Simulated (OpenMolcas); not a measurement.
# Rh²⁺ among point charges: CASSCF and CASPT2 levels and susceptibility, part 2 of 2

How does a field of 4 point charges split the states of Rh²⁺, and what χT follows?

OpenMolcas 26.06; ANO-RCC-VDZP, DKH2, active space 7 electrons in 5 orbitals (4d), orbitals: per spin and parity. Surroundings: 4 point charges of -2.5 e arranged as a square (D4h), 2.31 Å from the ion. Earlier steps stand in the parts before.

### Step 5. State interaction with spin-orbit coupling

Contents of a.inp:

```
&RASSI
NrOfJobIphs=2 10 40
1 2 3 4 5 6 7 8 9 10
1 2 3 4 5 6 7 8 9 10 11 12 13 14 15 16 17 18 19 20 21 22 23 24 25 26 27
28 29 30 31 32 33 34 35 36 37 38 39 40
IphNames
JOB001
JOB002
EJob
SpinOrbit
DIPRint=1.0
SOCoupling=1000.0
Subsets=2
Property=9
'ANGMOM' 1 'ANGMOM' 2 'ANGMOM' 3 'MLTPL  1' 1 'MLTPL  1' 2 'MLTPL  1' 3
'AMFI' 1 'AMFI' 2 'AMFI' 3
SOProperty=3
'ANGMOM' 1 'ANGMOM' 2 'ANGMOM' 3
```

Launch:

```sh
OMP_NUM_THREADS=1 MOLCAS_MEM=1689 MOLCAS_PROJECT=a pymolcas a.inp > a.log
```

Log:

```text
SPIN-FREE ENERGIES:
  (Shifted by EMIN (a.u.) =      -4784.2957703522)

 SF State       Relative EMIN(au)   Rel lowest level(eV)    D:o, cm**(-1)      L_eff

     1             0.0000000000        0.0000000000              0.0000         2.4
     2             0.0000000000        0.0000000000              0.0000         2.4
     3             0.0175363431        0.4771882062           3848.7824         2.8
     4             0.0276926737        0.7535560413           6077.8394         2.9
    11             0.0457726926        1.2455384186          10045.9448         3.5
    12             0.0457788857        1.2457069403          10047.3041         4.2
    13             0.0457788857        1.2457069403          10047.3041         4.2
     5             0.0577641127        1.5718415820          12677.7573         2.9
    14             0.0607758274        1.6537945149          13338.7523         3.9
    15             0.0656575442        1.7866327950          14410.1653         4.3
    16             0.0656575442        1.7866327950          14410.1653         4.3
    17             0.0664300715        1.8076543329          14579.7154         3.4
     7             0.0719644330        1.9582519818          15794.3674         2.8
     6             0.0719644330        1.9582519818          15794.3674         2.8
    18             0.0770809655        2.0974799253          16917.3165         4.2
    19             0.0827467075        2.2516526184          18160.8031         3.1
    20             0.0827467075        2.2516526184          18160.8031         3.1
    21             0.0904745911        2.4619390435          19856.8775         2.0
    22             0.1039846397        2.8295661958          22821.9905         3.8
    23             0.1039846397        2.8295661958          22821.9905         3.8
    24             0.1050238364        2.8578441779          23050.0678         4.1
    25             0.1129864732        3.0745185622          24797.6645         4.6
    26             0.1146242271        3.1190841176          25157.1100         3.1
     8             0.1163757415        3.1667452521          25541.5230         2.0
     9             0.1163757415        3.1667452521          25541.5230         2.0
    27             0.1218800711        3.3165256895          26749.5837         3.3
    28             0.1262505619        3.4354528041          27708.7955         3.4
    29             0.1384600232        3.7676891704          30388.4625         3.8
    30             0.1398373422        3.8051679290          30690.7491         4.3
    31             0.1398373426        3.8051679422          30690.7492         4.3
    32             0.1469012424        3.9973864482          32241.0960         4.1
    33             0.1571517801        4.2763177868          34490.8290         2.3
    34             0.1571517806        4.2763178015          34490.8291         2.3
    35             0.1639249197        4.4606243066          35977.3613         4.2
    36             0.1722778291        4.6879185497          37810.6130         3.9
    37             0.1722778291        4.6879185497          37810.6130         3.9
    38             0.1812314682        4.9315594798          39775.7097         4.4
    39             0.1975429168        5.3754166082          43355.6588         3.4
    40             0.1975429168        5.3754166082          43355.6588         3.4
    10             0.2017740447        5.4905514641          44284.2841         1.3
Eigenvalues of complex Hamiltonian:
   -----------------------------------
  (Shifted by EMIN (a.u.) =      -4784.2957703522)

 SO State       Relative EMIN(au)   Rel lowest level(eV)    D:o, cm**(-1)     J-value

     1            -0.0044568175        0.0000000000              0.0000         3.3
     2            -0.0044568175        0.0000000000              0.0000         3.3
     3            -0.0041937875        0.0071574096             57.7284         2.7
     4            -0.0041937875        0.0071574096             57.7284         2.7
     5            -0.0027633073        0.0460827599            371.6825         3.5
     6            -0.0027633073        0.0460827599            371.6825         3.5
     7             0.0015241102        0.1627493344           1312.6619         2.7
     8             0.0015241102        0.1627493344           1312.6619         2.7
     9             0.0175642581        0.5992239925           4833.0674         2.7
    10             0.0175642581        0.5992239925           4833.0674         2.7
    11             0.0182527343        0.6179583842           4984.1705         2.5
    12             0.0182527343        0.6179583842           4984.1705         2.5
    13             0.0246654602        0.7924575456           6391.6012         2.6
    14             0.0246654602        0.7924575456           6391.6012         2.6
    15             0.0264087085        0.8398937506           6774.1999         2.8
    16             0.0264087085        0.8398937506           6774.1999         2.8
    17             0.0405919337        1.2258389693           9887.0581         2.7
    18             0.0405919337        1.2258389693           9887.0581         2.7
    19             0.0461062273        1.3758905417          11097.3056         2.4
    20             0.0461062273        1.3758905417          11097.3056         2.4
    21             0.0463392438        1.3822312435          11148.4468         2.5
    22             0.0463392438        1.3822312435          11148.4468         2.5
    23             0.0560795132        1.6472774774          13286.1889         2.9
    24             0.0560795132        1.6472774774          13286.1889         2.9
    25             0.0569401246        1.6706959053          13475.0712         2.6
    26             0.0569401246        1.6706959053          13475.0712         2.6
    27             0.0594079100        1.7378477684          14016.6875         1.8
    28             0.0594079100        1.7378477684          14016.6875         1.8
    29             0.0621036332        1.8112021336          14608.3304         2.9
    30             0.0621036332        1.8112021336          14608.3304         2.9
    31             0.0622730797        1.8158130081          14645.5196         2.3
    32             0.0622730797        1.8158130081          14645.5196         2.3
    33             0.0684090674        1.9827817372          15992.2132         2.5
    34             0.0684090674        1.9827817372          15992.2132         2.5
    35             0.0690775501        2.0009720796          16138.9282         2.5
    36             0.0690775501        2.0009720796          16138.9282         2.5
    37             0.0707246859        2.0457929275          16500.4327         2.0
    38             0.0707246859        2.0457929275          16500.4327         2.0
    39             0.0742383710        2.1414051694          17271.5975         2.0
    40             0.0742383710        2.1414051694          17271.5975         2.0
    41             0.0784832277        2.2569136057          18203.2358         1.6
Weights of the five most important spin-orbit-free states for each spin-orbit state.

 SO State  Total energy (au)           Spin-free states, spin, and weights
 -------------------------------------------------------------------------------------------------------
    1        -0.004457       1 1.5  0.4593    2 1.5  0.4593    3 1.5  0.0371    4 1.5  0.0155   12 0.5  0.0068
    2        -0.004457       1 1.5  0.4593    2 1.5  0.4593    3 1.5  0.0371    4 1.5  0.0155   12 0.5  0.0068
    3        -0.004194       2 1.5  0.4855    1 1.5  0.4855   11 0.5  0.0093    4 1.5  0.0075    5 1.5  0.0047
    4        -0.004194       2 1.5  0.4855    1 1.5  0.4855   11 0.5  0.0093    4 1.5  0.0075    5 1.5  0.0047
    5        -0.002763       2 1.5  0.4377    1 1.5  0.4377    3 1.5  0.1009    4 1.5  0.0056   12 0.5  0.0044
    6        -0.002763       2 1.5  0.4377    1 1.5  0.4377    3 1.5  0.1009    4 1.5  0.0056   12 0.5  0.0044
    7         0.001524       1 1.5  0.4825    2 1.5  0.4825    3 1.5  0.0261   21 0.5  0.0038    4 1.5  0.0009
    8         0.001524       1 1.5  0.4825    2 1.5  0.4825    3 1.5  0.0261   21 0.5  0.0038    4 1.5  0.0009
    9         0.017564       3 1.5  0.9462    2 1.5  0.0163    1 1.5  0.0163   19 0.5  0.0048   20 0.5  0.0048
   10         0.017564       3 1.5  0.9462    2 1.5  0.0163    1 1.5  0.0163   19 0.5  0.0048   20 0.5  0.0048
   11         0.018253       3 1.5  0.8426    1 1.5  0.0620    2 1.5  0.0620   14 0.5  0.0176   27 0.5  0.0056
   12         0.018253       3 1.5  0.8426    1 1.5  0.0620    2 1.5  0.0620   14 0.5  0.0176   27 0.5  0.0056
```

These steps: 11 s of run time, 1 thread of Arm Neoverse V1, shared host.

Spin-free states, with their symmetry labels:

```csv
state,degeneracy,E (cm-1),free-ion L (%)
4E,2,0,F (67)
4A2,1,3849,F (88)
4B2,1,6078,F (100)
2B2,1,10046,G (31)
2E,2,10047,H (59)
4B1,1,12678,F (100)
2A1,1,13339,G (53)
2E,2,14410,H (50)
2B1,1,14580,F (33)
4E,2,15794,F (89)
2A2,1,16917,G (70)
2E,2,18161,F (25)
2A2,1,19857,P (77)
2E,2,22822,G (59)
2A1,1,23050,G (77)
2A2,1,24798,H (71)
2B2,1,25157,D (45)
4E,2,25542,P (56)
2A1,1,26750,D (59)
2B1,1,27709,G (60)
2A1,1,30388,G (55)
2E,2,30691,H (54)
2A2,1,32241,H (61)
2E,2,34491,P (45)
```

With spin-orbit coupling:

```tsv
E (cm-1)	Degeneracy	Label	2S+1	g
0.0	2	E3/2	4	2.08 2.08 3.38
57.7	2	E3/2	4	1.88 1.88 7.28
371.7	2	E1/2	4	0.47 3.87 3.87
1313	2	E1/2	4	2.47 2.47 3.51
4833	2	E3/2	4	0.00 0.00 5.90
4984	2	E1/2	4	1.97 2.70 2.70
6392	2	E1/2	4	0.02 0.02 7.47
6774	2	E3/2	4	2.44 3.75 3.75
9887	2	E3/2	2	2.04 2.04 3.30
11097	2	E1/2	2	1.88 1.88 4.29
11148	2	E3/2	2	0.52 0.52 3.84
13286	2	E3/2	4	1.22 3.64 3.64
13475	2	E1/2	4	0.04 0.04 4.01
14017	2	E1/2	4	0.36 0.36 8.36
14608	2	E3/2	2	0.83 1.78 1.78
14646	2	E1/2	2	1.02 1.02 1.90
15992	2	E3/2	2	0.25 0.25 1.73
16139	2	E1/2	2	0.90 2.26 2.26
16500	2	E1/2	4	1.74 1.74 3.04
17272	2	E3/2	4	0.08 0.08 2.59
18203	2	E3/2	4	0.01 0.01 1.85
18748	2	E3/2	2	0.45 0.45 1.80
19041	2	E1/2	2	0.21 0.21 2.87
19443	2	E1/2	2	0.24 0.85 0.85
```

The table of states holds 24 of 37 computed; the rest, higher up, is left out. Principal g values are given for doublets only; a zero marks a field direction without first-order Zeeman splitting.

Powder χT (cm³ K/mol): 0.69 at 2 K, 0.79 at 5 K, 0.95 at 10 K, 1.28 at 20 K, 1.98 at 50 K, 2.47 at 100 K, 2.70 at 150 K, 2.84 at 200 K, 2.93 at 250 K, 2.99 at 300 K.

Orbitals of the lowest block (energies include the constant potential of the surroundings):

```
shell     space  energy (hartree)  mean occupation  ⟨r²⟩ (bohr²)
   1s  inactive         -855.9807            2.000       0.00140
   2s  inactive         -125.8716            2.000        0.0236
   2p  inactive         -112.4797            6.000        0.0187
   3s  inactive          -22.5949            2.000         0.173
   3p  inactive          -18.0640            6.000         0.175
   3d  inactive          -10.8006           10.000         0.163
   4s  inactive           -2.2586            2.000          1.10
   4p  inactive           -0.8756            6.000          1.33
   4d      RAS2                              7.000          2.76
```

### Step 6. CASPT2: IPEA 0.25, imaginary shift 0.1 (closed shells correlated: 4s 4p)

Contents of a.inp:

```
>>> COPY JOB001 $Project.JobIph
&CASPT2
Multistate=10 1 2 3 4 5 6 7 8 9 10
NoMult
Frozen=8 6
IPEA=0.25
Imaginary=0.1
MaxIter=60
WThr=0.0 0.3 0.05
PrWF=0.5
NoMix
>>> COPY JOB002 $Project.JobIph
&CASPT2
Multistate=40 1 2 3 4 5 6 7 8 9 10 11 12 13 14 15 16 17 18 19 20 21 22
23 24 25 26 27 28 29 30 31 32 33 34 35 36 37 38 39 40
NoMult
Frozen=8 6
IPEA=0.25
Imaginary=0.1
MaxIter=60
WThr=0.0 0.3 0.05
PrWF=0.5
NoMix
```

Log:

```text
Orbital specifications:
      -----------------------

      Symmetry species                           1   2
                                                ag  au
      Frozen orbitals                            8   6
      Inactive orbitals                          1   3
      Active orbitals                            5   0
      Secondary orbitals                         7  13
      Deleted orbitals                           0   0
      Number of basis functions                 21  22
Type of calculation                        SS-CASPT2
      Fock operator                              state-specific
      IPEA shift                                 0.25
      Real shift                                 0.00
      Imaginary shift                            0.10
      The input orbitals will be transformed to quasi-canonical
Reference energy:       -4784.2957703522
      E2 (Non-variational):      -0.3390450788
      Shift correction:          -0.0002474382
      E2 (Variational):          -0.3392925170
      Total energy:           -4784.6350628692
      Residual norm:              0.0000003275
      Reference weight:           0.92570
      Contributions to the CASPT2 correlation energy
      Active & Virtual Only:         -0.1428347482
      One Inactive Excited:          -0.1381369331
      Two Inactive Excited:          -0.0580733975
Reference energy:       -4784.2957703522
      E2 (Non-variational):      -0.3390450657
      Shift correction:          -0.0002474378
      E2 (Variational):          -0.3392925035
      Total energy:           -4784.6350628558
      Residual norm:              0.0000003275
      Reference weight:           0.92570
      Contributions to the CASPT2 correlation energy
      Active & Virtual Only:         -0.1428347368
      One Inactive Excited:          -0.1381369313
      Two Inactive Excited:          -0.0580733977
::    CASPT2 Root  1     Total energy:  -4784.63506287
::    CASPT2 Root  2     Total energy:  -4784.63506286
::    CASPT2 Root  3     Total energy:  -4784.60745673
::    CASPT2 Root  4     Total energy:  -4784.60209707
::    CASPT2 Root  5     Total energy:  -4784.56853115
::    CASPT2 Root  6     Total energy:  -4784.55346238
::    CASPT2 Root  7     Total energy:  -4784.55346238
::    CASPT2 Root  8     Total energy:  -4784.51139622
::    CASPT2 Root  9     Total energy:  -4784.51139624
::    CASPT2 Root 10     Total energy:  -4784.42627411
Orbital specifications:
      -----------------------

      Symmetry species                           1   2
                                                ag  au
      Frozen orbitals                            8   6
      Inactive orbitals                          1   3
      Active orbitals                            5   0
      Secondary orbitals                         7  13
      Deleted orbitals                           0   0
      Number of basis functions                 21  22
Type of calculation                        SS-CASPT2
      Fock operator                              state-specific
      IPEA shift                                 0.25
      Real shift                                 0.00
      Imaginary shift                            0.10
      The input orbitals will be transformed to quasi-canonical
Reference energy:       -4784.2499976596
      E2 (Non-variational):      -0.3500728915
      Shift correction:          -0.0002581681
      E2 (Variational):          -0.3503310596
      Total energy:           -4784.6003287192
      Residual norm:              0.0000002215
      Reference weight:           0.92312
      Contributions to the CASPT2 correlation energy
      Active & Virtual Only:         -0.1493715116
      One Inactive Excited:          -0.1403568956
      Two Inactive Excited:          -0.0603444842
Reference energy:       -4784.2499914665
      E2 (Non-variational):      -0.3425920697
      Shift correction:          -0.0002383593
      E2 (Variational):          -0.3428304291
      Total energy:           -4784.5928218956
      Residual norm:              0.0000001979
      Reference weight:           0.92585
      Contributions to the CASPT2 correlation energy
      Active & Virtual Only:         -0.1433007027
      One Inactive Excited:          -0.1411715777
      Two Inactive Excited:          -0.0581197893
::    CASPT2 Root  1     Total energy:  -4784.60032872
::    CASPT2 Root  2     Total energy:  -4784.59282190
::    CASPT2 Root  3     Total energy:  -4784.59282189
::    CASPT2 Root  4     Total energy:  -4784.56722031
::    CASPT2 Root  5     Total energy:  -4784.57356233
::    CASPT2 Root  6     Total energy:  -4784.57356224
::    CASPT2 Root  7     Total energy:  -4784.57639200
::    CASPT2 Root  8     Total energy:  -4784.55327795
::    CASPT2 Root  9     Total energy:  -4784.56086118
::    CASPT2 Root 10     Total energy:  -4784.56086118
::    CASPT2 Root 11     Total energy:  -4784.54870227
::    CASPT2 Root 12     Total energy:  -4784.53088297
::    CASPT2 Root 13     Total energy:  -4784.53088297
::    CASPT2 Root 14     Total energy:  -4784.53204091
::    CASPT2 Root 15     Total energy:  -4784.52451091
::    CASPT2 Root 16     Total energy:  -4784.52562155
::    CASPT2 Root 17     Total energy:  -4784.50737140
::    CASPT2 Root 18     Total energy:  -4784.51239830
::    CASPT2 Root 19     Total energy:  -4784.49624757
::    CASPT2 Root 20     Total energy:  -4784.49150907
::    CASPT2 Root 21     Total energy:  -4784.49150907
::    CASPT2 Root 22     Total energy:  -4784.49048137
::    CASPT2 Root 23     Total energy:  -4784.48049891
::    CASPT2 Root 24     Total energy:  -4784.48049891
::    CASPT2 Root 25     Total energy:  -4784.47115278
::    CASPT2 Root 26     Total energy:  -4784.45709764
::    CASPT2 Root 27     Total energy:  -4784.45709763
::    CASPT2 Root 28     Total energy:  -4784.45342207
::    CASPT2 Root 29     Total energy:  -4784.43854429
::    CASPT2 Root 30     Total energy:  -4784.43854429
```

This run took 3.9 s in all on 1 thread of Arm Neoverse V1, shared host.

SS-CASPT2: lowest energy less the reference's lowest, -0.3393 hartree; reference weights 0.920 to 0.931.

States without spin-orbit coupling:

```csv
state,degeneracy,E (cm-1),free-ion L (%)
4E,2,0,F (67)
4A2,1,6059,F (88)
4B2,1,7235,F (100)
2B2,1,7623,G (31)
2E,2,9271,H (59)
2B1,1,12877,F (33)
2E,2,13498,H (50)
4B1,1,14602,F (100)
2A1,1,14890,G (53)
2E,2,16285,F (25)
4E,2,17909,F (89)
2A2,1,17950,G (70)
2A2,1,18954,P (77)
2A1,1,22611,G (77)
2E,2,22865,G (59)
2B2,1,24020,D (45)
2A2,1,24263,H (71)
2B1,1,26922,G (60)
4E,2,27142,P (56)
2A1,1,28025,D (59)
2A1,1,30466,G (55)
2E,2,31506,H (54)
2A2,1,31732,H (61)
2E,2,33923,P (45)
```

With spin-orbit coupling:

```
E (cm-1)  Degeneracy  Label  2S+1               g
       0           2   E3/2     4  0.16 3.67 3.67
      18           2   E3/2     4  3.85 3.85 4.10
     490           2   E1/2     4  0.23 2.75 2.75
    1320           2   E1/2     4  1.73 1.73 3.77
    6840           2   E3/2     4  0.18 0.18 5.66
    6930           2   E1/2     4  1.89 3.08 3.08
    7440           2   E1/2     4  0.06 0.06 7.07
    7650           2   E3/2     4  1.11 2.10 2.10
    8240           2   E3/2     2  0.54 0.99 0.99
    9940           2   E3/2     2  0.48 0.48 6.59
   10720           2   E1/2     2  1.09 1.09 4.03
   13310           2   E3/2     2  0.98 2.28 2.28
   14280           2   E1/2     2  0.97 0.97 3.37
   14510           2   E3/2     2  0.44 0.44 0.44
   14990           2   E3/2     4  0.97 3.11 3.11
   15450           2   E1/2     2  0.60 0.60 6.42
   15570           2   E1/2     4  0.10 0.10 3.10
   16920           2   E1/2     2  1.59 1.59 2.23
   17140           2   E3/2     2  0.19 0.19 1.31
   17830           2   E1/2     2  0.65 0.65 1.06
   18480           2   E1/2     4  1.55 1.55 2.72
   19330           2   E3/2     4  0.16 0.16 2.63
   19780           2   E1/2     2  0.47 1.52 1.52
   20170           2   E1/2     2  1.76 1.76 4.51
```

Powder χT (cm³ K/mol): 1.02 at 2 K, 1.28 at 5 K, 1.64 at 10 K, 1.99 at 20 K, 2.27 at 50 K, 2.43 at 100 K, 2.54 at 150 K, 2.63 at 200 K, 2.70 at 250 K, 2.74 at 300 K.

### Step 7. The methods side by side

A. CASSCF
B. SS-CASPT2, IPEA 0.25, imaginary shift 0.1 (closed shells correlated: 4s 4p)

| method | ground state | first state of that spin (cm-1) | first gap with spin-orbit (cm-1) | χT at 300 K |
| --- | --- | --- | --- | --- |
| A | 4E | 4A2 3849 | 57.7 | 2.99 |
| B | 4E | 4A2 6059 | 18.2 | 2.74 |

### Step 8. Results

This closing draws on all 2 parts.

| quantity | value |
| --- | --- |
| method | SS-CASPT2, IPEA 0.25, imaginary shift 0.1 (closed shells correlated: 4s 4p) |
| spin-free ground state | 4E, 2-fold in its orbital part |
| first state of the same spin within the active space | 4A2 at 6060 cm⁻¹ |
| lowest level | 2-fold E3/2, g = 0.16, 3.67, 3.67 |
| next level | 18.2 cm⁻¹ |
| χT at 300 K | 2.74 cm³ K/mol |
| effective moment at 300 K | 4.68 μB |

Cost by method:

| method | time of its own steps | time with the reference |
| --- | --- | --- |
| A. CASSCF | 11 s | 11 s |
| B. SS-CASPT2, IPEA 0.25, imaginary shift 0.1, +4s 4p | 3.9 s | 14 s |

Times are of one thread on a shared host.

What this shows: The spin-free ground state (4E) comes to 67 % from free-ion F terms and keeps the highest spin of the shell. χT at 300 K is 2.74, against 1.88 cm³ K/mol for the spin alone, so orbital moment adds to it. An active space of the d shell alone favours high spin; real ions in strong fields can be low spin. The field of point charges can differ much from that of real complexes. With metal d orbitals alone active, the gaps between spin states are rough; where two lie within a few thousand cm-1, their order is open. Point charges carry no covalency, so the field is a model and not that of real ligands.
